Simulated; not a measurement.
# C: further runs on the relaxed cell

This session takes C and sets out to compare with the cell as listed.

Computed with an electronic-structure code (DFT PBE+D3(BJ), scalar-relativistic, plane waves, PAW, unless a step's input says otherwise).

1 further run of the same task is left out (set aside as unsound or not needed).

### 1 Starting point

Symmetry: P6_3/mmc, No. 194, hexagonal system. Conventional cell: a = 2.465 Å, b = 2.465 Å, c = 20.606 Å, α = 90.00°, β = 90.00°, γ = 120.00°. Around C (site symmetry 3m) lie 3 C at 1.42 Å. C (site symmetry -6m2) is surrounded by 3 C at 1.42 Å.

Coordinates:

```cif
data_structure
_symmetry_space_group_name_H-M 'P6_3/mmc'
_symmetry_Int_Tables_number 194
_cell_length_a 2.4649
_cell_length_b 2.4649
_cell_length_c 20.6061
_cell_angle_alpha 90.000
_cell_angle_beta 90.000
_cell_angle_gamma 120.000
_cell_volume 108.42
loop_
_atom_site_label
_atom_site_type_symbol
_atom_site_symmetry_multiplicity
_atom_site_Wyckoff_symbol
_atom_site_fract_x
_atom_site_fract_y
_atom_site_fract_z
_atom_site_occupancy
C1 C 4 f 0.66667 0.33333 0.58632 1
C2 C 4 f 0.66667 0.33333 0.08634 1
C3 C 2 b 0.00000 0.00000 0.25000 1
C4 C 2 d 0.66667 0.33333 0.25000 1
```

It goes back to an entry of the Materials Project.

It is the result of an earlier relaxation at this level (volume 9.04 Å³/atom; gap on the mesh: none (metal)).

### 2 Back to the database's cell

input.yaml reads:

```yaml
crystal:
  lattice:
    - [2.4562499605, 0.0, 0.0]
    - [-1.2281249803, 2.1271748638, 0.0]
    - [0.0, 0.0, 29.4918787]
  atoms:
    - { symbol: C, position: [0.66666667, 0.33333333, 0.9983718] }
    - { symbol: C, position: [0.66666667, 0.33333333, 0.49837191] }
    - { symbol: C, position: [0.66666667, 0.33333333, 0.73278795] }
    - { symbol: C, position: [0.66666667, 0.33333333, 0.23279033] }
    - { symbol: C, position: [0.0, 0.0, 0.61583799] }
    - { symbol: C, position: [0.33333333, 0.66666667, 0.23278795] }
    - { symbol: C, position: [0.0, 0.0, 0.11583799] }
    - { symbol: C, position: [0.66666667, 0.33333333, 0.61584001] }
    - { symbol: C, position: [0.33333333, 0.66666667, 0.73279033] }
    - { symbol: C, position: [0.33333333, 0.66666667, 0.11584001] }
    - { symbol: C, position: [0.33333333, 0.66666667, 0.4983718] }
    - { symbol: C, position: [0.33333333, 0.66666667, 0.99837191] }
basis:
  ecutwfc: 420
kpoints:
  mp_grid: { grid: [18, 18, 2] }
hamiltonian:
  xc: pbe
  dispersion: d3bj
scf:
  occupations: { method: gaussian, width: 0.1 }
output:
  forces: true
  stress: true
  eigenvalues: true
  populations: true
```

Command:

```console
> dft run input.yaml --threads 2 --pin off --max-ram 5120MiB --backend cpu --events-out ev --progress --plain --runs-dir out
```

The program printed:

```text
Warning: RAYON_NUM_THREADS=2 ignored (pool sized by the plan → 2); use --threads N
Engine: dft, aarch64-unknown-linux-gnu
Pseudopotentials: kind: paw
Pseudopotential: C, paw, valence charge 4, recommended cutoff 420 eV (normal), C.paw
Functional definition: PBE
  parameter kappa = 0.804
  parameter beta = 0.06672455060314922
  exchange = pbe_x(kappa = kappa, mu = beta*pi^2/3)
  correlation = pbe_c(beta = beta)
Crystal: 12 atoms, lattice volume = 154.091 Å³
Basis set: ecut = 420 eV, 2913 PW (Γ), exchange–correlation on 36×36×400 points (8 copies of the dense FFT grid, shifted against one another)
Bands: 36, of which v1, the nominal top of the filled ones, is band 24 counted from 1 (23 counted from 0)
Symmetry: 12 space group operations
Space group: P63mc (ITA 186), of the structure as read, at distance tolerance 5.4e-5 Å
k-points: 74 of 648
Non-local potential: C, projectors of the file, l = 0: 2, l = 1: 2, l = 2: 1
PAW form: soft (Blöchl's): semilocal exchange-correlation on the pseudo side does not see the compensation charge
PAW one-centre angular grid: C, 110 points (default); XC on 64 Gauss nodes
Initial density: superposition of atomic densities (neutral atoms: chi_scale 0, normalization atom), corrected by the library's trained network
Initial wavefunctions: pseudopotential atomic-orbital guess
Functional: x = pbe(κ = 0.804, μ = 0.2195149727645171), c = pbe(β = 0.06672455060314922)
SCF iter   1: F=—  HF=-3012.778402 eV  |F-HF|=—  |Δ(HF+E_count)|=         —  Δρ=2.72e-3  dr2=1.26e-2  ethr=1.77e-3  ⟨swp⟩=12.7  Hψ=17400  notcnv=0  defer=54
preconditioner: auto → LDOS  [metal: Δε(μ)=0.026 eV  Ē_g=15.445 eV  σ=0.100 eV  W_gap=0.14  n_scr=20 (ndim 8)  ℏωp=20.7 eV  f_vac=0.307  D(μ)=0.54/eV (n_scr^D=6)  β→1.0]
SCF iter   2: F=—  HF=-3012.779654 eV  |F-HF|=—  |Δ(HF+E_count)|=   1.25e-3  Δρ=9.51e-4  dr2=2.93e-3  ethr=2.62e-5  ⟨swp⟩=2.5  Hψ=5291  notcnv=0  defer=245
SCF iter   3: F=—  HF=-3012.778726 eV  |F-HF|=—  |Δ(HF+E_count)|=   9.28e-4  Δρ=2.68e-4  dr2=4.05e-4  ethr=6.11e-6  ⟨swp⟩=2.2  Hψ=3967  notcnv=0  defer=245
SCF iter   4: F=—  HF=-3012.778670 eV  |F-HF|=—  |Δ(HF+E_count)|=   5.59e-5  Δρ=6.48e-5  dr2=3.59e-6  ethr=8.44e-7  ⟨swp⟩=2.0  Hψ=3225  notcnv=0  defer=245
SCF iter   5: F=—  HF=-3012.778658 eV  |F-HF|=—  |Δ(HF+E_count)|=   1.23e-5  Δρ=3.06e-5  dr2=1.24e-6  ethr=7.48e-9  ⟨swp⟩=2.0  Hψ=4231  notcnv=0  defer=235
SCF iter   6: F=-3012.778658 eV  HF=-3012.778658 eV  |F-HF|=4.74e-8  |Δ(HF+E_count)|=   1.26e-7  Δρ=4.12e-6  dr2=1.81e-8  ethr=2.08e-10  ⟨swp⟩=29.4  Hψ=22145  notcnv=0
the search or the solves at the SCF's close seem to have found levels that the self-consistency loop had missed (the run counts 3). By its estimate they hold under 1e-12 electrons; where the run keeps them, the occupations were computed again with them
SCF 1 converged in 6 iterations: F = -3012.778658 eV  dr2 = 1.81e-8
SCF converged after 6 iterations
Free energy (F): -3012.778658 eV
Harris-Foulkes:  -3012.778658 eV  (|F-HF|=4.74e-8)
Internal energy: -3012.775883 eV  (E = F + TS)
E sigma→0 (E₀):  -3012.777270 eV
Entropy (-TS):   -0.002775 eV (-0.231 meV/atom)
Fermi energy:    3.485512 eV
--- Per-component energies (eV) ---
  E_band       = -273.277787
  E_kinetic    = 1094.577263
  E_local      = -7236.212150  (includes V_loc(G=0)·N_el)
  E_nonlocal   = 328.564727
  E_hartree    = 3168.136397
  E_xc         = -576.964342
  E_vxc        = -714.384058  (∫ρ·V_xc dr)
  E_paw        = -1192.507128  (= ΣΔE_a)
  E_vpaw       = -82.105324  (= ΣTr[D̂ρ^β])
  E_aug_tail   = 0.000091  (compensation charges beyond the density's cutoff)
  E_ewald      = 1403.184669
  E_disp       = -1.555409  (pairwise vdW)
  E_smearing   = -0.002775  (= −TS)
  E_closure    = 0.000000  (closes the sum)
  Σ components = -3012.778658   (vs F -3012.778658, Δ=0.00e0)
--- Forces (eV/Å), atoms counted from 1 ---
  atom   1  C     -0.00000000    -0.00000000     0.00284640
  atom   2  C      0.00000000    -0.00000000     0.01373325
  atom   3  C      0.00000000     0.00000000    -0.01120905
  atom   4  C      0.00000000    -0.00000000    -0.00193880
  atom   5  C     -0.00000000    -0.00000000    -0.00105402
  atom   6  C     -0.00000000     0.00000000    -0.01120905
  atom   7  C      0.00000000     0.00000000    -0.00105402
  atom   8  C      0.00000000     0.00000000    -0.00241016
  atom   9  C      0.00000000     0.00000000    -0.00193880
  atom  10  C     -0.00000000    -0.00000000    -0.00241016
  atom  11  C      0.00000000     0.00000000     0.00284640
  atom  12  C      0.00000000     0.00000000     0.01373325
  max |Σ_I F_I| component: 6.48e-5 eV/Å
--- Stress (GPa, compression-positive) ---
        3.323218      -0.000000       0.000000
        0.000000       3.323218      -0.000000
       -0.000000       0.000000      -0.330076
  P = ⅓ Tr σ = 2.1055 GPa (21.055 kbar)
--- Band table (eV; the first three rows and the last of 74) ---
  k-point 0: bands = ["-16.1997", "-16.1997", "-16.1185", "-16.1185", "-16.0326", "-16.0326", "-4.7716", "-4.7714", "-4.2136", "-4.2130", "-3.5930", "-3.5922", "0.4580", "0.4580", "0.4580", "0.4580", "0.4597", "0.4597", "0.4603", "0.4603", "0.4684", "0.4684", "0.4686", "0.4686", "6.6098", "6.7487", "7.4559", "8.0043", "8.6419", "9.5642", "10.5967", "11.7189", "11.8948", "11.8948", "11.8953", "11.8953"]
  k-point 1: bands = ["-16.1997", "-16.1997", "-16.1185", "-16.1185", "-16.0326", "-16.0326", "-4.7715", "-4.7715", "-4.2132", "-4.2132", "-3.5923", "-3.5923", "0.4578", "0.4578", "0.4578", "0.4578", "0.4598", "0.4598", "0.4598", "0.4598", "0.4684", "0.4684", "0.4684", "0.4684", "6.6693", "6.6693", "7.6843", "7.6843", "9.0959", "9.0959", "11.1407", "11.1407", "11.8951", "11.8951", "11.8951", "11.8951"]
  k-point 2: bands = ["-16.1259", "-16.1259", "-16.0451", "-16.0450", "-15.9596", "-15.9596", "-4.6820", "-4.6818", "-4.1255", "-4.1250", "-3.5067", "-3.5060", "0.1567", "0.1570", "0.1607", "0.1608", "0.1709", "0.1710", "0.2978", "0.2982", "0.3013", "0.3016", "0.3111", "0.3113", "6.7090", "6.8485", "7.5503", "8.1002", "8.7319", "9.6537", "10.6808", "11.7764", "11.9241", "11.9291", "11.9515", "11.9673"]
  k-point 73: bands = ["-9.1898", "-9.1898", "-9.1402", "-9.1402", "-9.1386", "-9.1386", "-9.1379", "-9.1379", "-9.1335", "-9.1335", "-9.0868", "-9.0868", "-7.1546", "-7.1546", "-7.1530", "-7.1530", "-7.1491", "-7.1491", "3.1015", "3.1015", "3.4776", "3.4776", "3.4826", "3.4826", "3.4872", "3.4872", "3.4945", "3.4945", "3.8942", "3.8942", "13.8858", "13.8858", "14.0319", "14.0319", "14.3102", "14.3102"]
--- Löwdin populations: 12 sites ---
  site symbol       q [e]
     0      C      3.9616
     1      C      3.9593
     2      C      3.9593
     3      C      3.9617
     4      C      3.9672
     5      C      3.9593
     6      C      3.9672
     7      C      3.9622
     8      C      3.9617
     9      C      3.9622
    10      C      3.9616
    11      C      3.9593
  spilling = 0.009526 (of n_electrons = 48.000000)
```

It took 29 s on 2 threads of Arm Neoverse V1, shared host; peak memory 0.57 GiB.

Per atom:

| atom | Löwdin electrons |
| --- | --- |
| C1 | 3.96 |
| C2 | 3.96 |
| C3 | 3.96 |
| C4 | 3.96 |
| C5 | 3.97 |
| C6 | 3.96 |
| C7 | 3.97 |
| C8 | 3.96 |
| C9 | 3.96 |
| C10 | 3.96 |
| C11 | 3.96 |
| C12 | 3.96 |

The Löwdin counts miss 0.46 of the 48 electrons, which the atomic orbitals do not span, so they are no charges.

### 3 Changing settings: ecutrho_ratio 9, xc revpbe, ecutwfc left out

input.yaml: that of step 2 with these lines changed.

```diff
@@ -19,3 +19,3 @@
 basis:
-  ecutwfc: 420
+  ecutrho_ratio: 9
 kpoints:
@@ -23,3 +23,3 @@
 hamiltonian:
-  xc: pbe
+  xc: revpbe
   dispersion: d3bj
@@ -29,4 +29,3 @@
   forces: true
+  eigenvalues: true
   stress: true
-  eigenvalues: true
-  populations: true
```

Command:

```console
> dft run input.yaml --threads 2 --pin off --max-ram 5120MiB --backend cpu --events-out ev --progress --plain --runs-dir out
```

The program printed:

```text
Warning: RAYON_NUM_THREADS=2 ignored (pool sized by the plan → 2); use --threads N
[... 3 set-up lines as earlier in the session ...]
Functional definition: revPBE
  parameter kappa = 1.245
[... 3 set-up lines as earlier in the session ...]
Crystal: 12 atoms, lattice volume = 154.091 Å³
Basis set: ecut = 420 eV, 2913 PW (Γ), exchange–correlation on 50×50×600 points (8 copies of the dense FFT grid, shifted against one another)
Bands: 36, of which v1, the nominal top of the filled ones, is band 24 counted from 1 (23 counted from 0)
[... 2 set-up lines as earlier in the session ...]
k-points: 74 of 648
[... 2 set-up lines as earlier in the session ...]
PAW frozen core: C, regenerated for the run's functional, and the local potential with it (the file was generated under x = pbe(κ = 0.804, μ = 0.2195149727645171), c = pbe(β = 0.06672455060314922))
[... 3 set-up lines as earlier in the session ...]
Functional: x = revpbe(κ = 1.245, μ = 0.2195149727645171), c = pbe(β = 0.06672455060314922)
SCF iter   1: F=—  HF=-3025.755982 eV  |F-HF|=—  |Δ(HF+E_count)|=         —  Δρ=3.09e-3  dr2=1.44e-2  ethr=1.77e-3  ⟨swp⟩=12.4  Hψ=17443  notcnv=0  defer=61
preconditioner: auto → LDOS  [metal: Δε(μ)=0.009 eV  Ē_g=15.525 eV  σ=0.100 eV  W_gap=0.05  n_scr=20 (ndim 8)  ℏωp=20.7 eV  f_vac=0.308  D(μ)=0.55/eV (n_scr^D=6)  β→1.0]
SCF iter   2: F=—  HF=-3025.757051 eV  |F-HF|=—  |Δ(HF+E_count)|=   1.07e-3  Δρ=7.39e-4  dr2=2.08e-3  ethr=2.99e-5  ⟨swp⟩=2.6  Hψ=5266  notcnv=0  defer=272
SCF iter   3: F=—  HF=-3025.756650 eV  |F-HF|=—  |Δ(HF+E_count)|=   4.01e-4  Δρ=3.75e-4  dr2=8.35e-4  ethr=4.34e-6  ⟨swp⟩=2.1  Hψ=3875  notcnv=0  defer=272
SCF iter   4: F=—  HF=-3025.756458 eV  |F-HF|=—  |Δ(HF+E_count)|=   1.92e-4  Δρ=8.95e-5  dr2=2.55e-5  ethr=1.74e-6  ⟨swp⟩=2.0  Hψ=3111  notcnv=0  defer=272
SCF iter   5: F=—  HF=-3025.756458 eV  |F-HF|=—  |Δ(HF+E_count)|=   7.06e-8  Δρ=3.02e-5  dr2=1.84e-6  ethr=5.31e-8  ⟨swp⟩=2.1  Hψ=3960  notcnv=0  defer=269
SCF iter   6: F=-3025.756458 eV  HF=-3025.756458 eV  |F-HF|=3.32e-9  |Δ(HF+E_count)|=   2.95e-7  Δρ=8.72e-6  dr2=8.42e-8  ethr=2.08e-10  ⟨swp⟩=30.5  Hψ=22603  notcnv=0
the search or the solves at the SCF's close seem to have found levels that the self-consistency loop had missed (the run counts 2). By its estimate they hold under 1e-12 electrons; where the run keeps them, the occupations were computed again with them
SCF 1 converged in 6 iterations: F = -3025.756458 eV  dr2 = 8.42e-8
SCF converged after 6 iterations
Free energy (F): -3025.756458 eV
Harris-Foulkes:  -3025.756458 eV  (|F-HF|=3.32e-9)
Internal energy: -3025.753683 eV  (E = F + TS)
E sigma→0 (E₀):  -3025.755071 eV
Entropy (-TS):   -0.002775 eV (-0.231 meV/atom)
Fermi energy:    3.586239 eV
--- Per-component energies (eV) ---
  E_band       = -269.618929
  E_kinetic    = 1094.488190
  E_local      = -7230.933585  (includes V_loc(G=0)·N_el)
  E_nonlocal   = 322.873238
  E_hartree    = 3168.738835
  E_xc         = -578.611190
  E_vxc        = -715.466918  (∫ρ·V_xc dr)
  E_paw        = -1202.129466  (= ΣΔE_a)
  E_vpaw       = -78.055951  (= ΣTr[D̂ρ^β])
  E_aug_tail   = 0.000004  (compensation charges beyond the density's cutoff)
  E_ewald      = 1403.184669
  E_disp       = -3.224367  (pairwise vdW)
  E_core_change = -0.140010  (= ΣΔE_core)
  E_smearing   = -0.002775  (= −TS)
  E_closure    = 0.000000  (closes the sum)
  Σ components = -3025.756458   (vs F -3025.756458, Δ=0.00e0)
--- Forces (eV/Å), atoms counted from 1 ---
  atom   1  C     -0.00000000    -0.00000000     0.03032501
  atom   2  C     -0.00000000    -0.00000000     0.03980331
  atom   3  C      0.00000000     0.00000000    -0.03785820
  atom   4  C     -0.00000000     0.00000000    -0.03001949
  atom   5  C     -0.00000000    -0.00000000    -0.00044111
  atom   6  C      0.00000000     0.00000000    -0.03785820
  atom   7  C      0.00000000     0.00000000    -0.00044111
  atom   8  C      0.00000000     0.00000000    -0.00182663
  atom   9  C      0.00000000     0.00000000    -0.03001949
  atom  10  C     -0.00000000    -0.00000000    -0.00182663
  atom  11  C      0.00000000     0.00000000     0.03032501
  atom  12  C      0.00000000     0.00000000     0.03980331
  max |Σ_I F_I| component: 3.42e-5 eV/Å
--- Stress (GPa, compression-positive) ---
        5.885011       0.000000       0.000000
        0.000000       5.885011      -0.000000
        0.000000      -0.000000      -1.123379
  P = ⅓ Tr σ = 3.5489 GPa (35.489 kbar)
--- Band table (eV; the first three rows and the last of 74) ---
  k-point 0: bands = ["-16.1647", "-16.1647", "-16.0842", "-16.0842", "-16.0023", "-16.0023", "-4.6485", "-4.6482", "-4.1050", "-4.1044", "-3.5023", "-3.5015", "0.5635", "0.5635", "0.5635", "0.5635", "0.5660", "0.5660", "0.5665", "0.5665", "0.5727", "0.5727", "0.5729", "0.5729", "6.6426", "6.7416", "7.6808", "8.1484", "8.8868", "9.7736", "10.8009", "11.9947", "12.0041", "12.0041", "12.0045", "12.0045"]
  k-point 1: bands = ["-16.1647", "-16.1647", "-16.0842", "-16.0842", "-16.0023", "-16.0023", "-4.6484", "-4.6484", "-4.1047", "-4.1047", "-3.5017", "-3.5017", "0.5634", "0.5634", "0.5634", "0.5634", "0.5661", "0.5661", "0.5661", "0.5661", "0.5728", "0.5728", "0.5728", "0.5728", "6.6875", "6.6875", "7.8747", "7.8747", "9.3105", "9.3105", "11.3624", "11.3624", "12.0044", "12.0044", "12.0044", "12.0044"]
  k-point 2: bands = ["-16.0907", "-16.0907", "-16.0106", "-16.0106", "-15.9292", "-15.9292", "-4.5591", "-4.5588", "-4.0170", "-4.0165", "-3.4160", "-3.4154", "0.2594", "0.2596", "0.2642", "0.2643", "0.2727", "0.2727", "0.4028", "0.4032", "0.4070", "0.4073", "0.4151", "0.4152", "6.7423", "6.8418", "7.7756", "8.2446", "8.9763", "9.8627", "10.8842", "11.9941", "12.0334", "12.0387", "12.0637", "12.0766"]
  k-point 73: bands = ["-9.1483", "-9.1483", "-9.0982", "-9.0982", "-9.0967", "-9.0967", "-9.0960", "-9.0960", "-9.0947", "-9.0947", "-9.0473", "-9.0473", "-7.0532", "-7.0532", "-7.0517", "-7.0517", "-7.0510", "-7.0510", "3.2089", "3.2089", "3.5777", "3.5777", "3.5840", "3.5840", "3.5882", "3.5882", "3.5951", "3.5951", "3.9865", "3.9865", "14.1374", "14.1374", "14.2925", "14.2925", "14.5420", "14.5420"]
```

Wall time 29 s (2 threads of Arm Neoverse V1, shared host); peak memory 0.67 GiB.

| run | ending | energy change | pressure (GPa) | gap (eV) | force (eV/Å) | cycles | time |
| --- | --- | --- | --- | --- | --- | --- | --- |
| step 2 | converged | - | 2.1 | 0.00 | 0.01 | 6 | 29 s |
| variant | converged | not comparable | 3.5 | 0.00 | 0.04 | 6 | 29 s |

Total energies don't compare across a change of functional; the pressure goes from 2.1 to 3.5 GPa and the largest force goes from 0.01 to 0.04 eV/Å. The numerical grids changed too.

(Continued in part 2 of 2.)
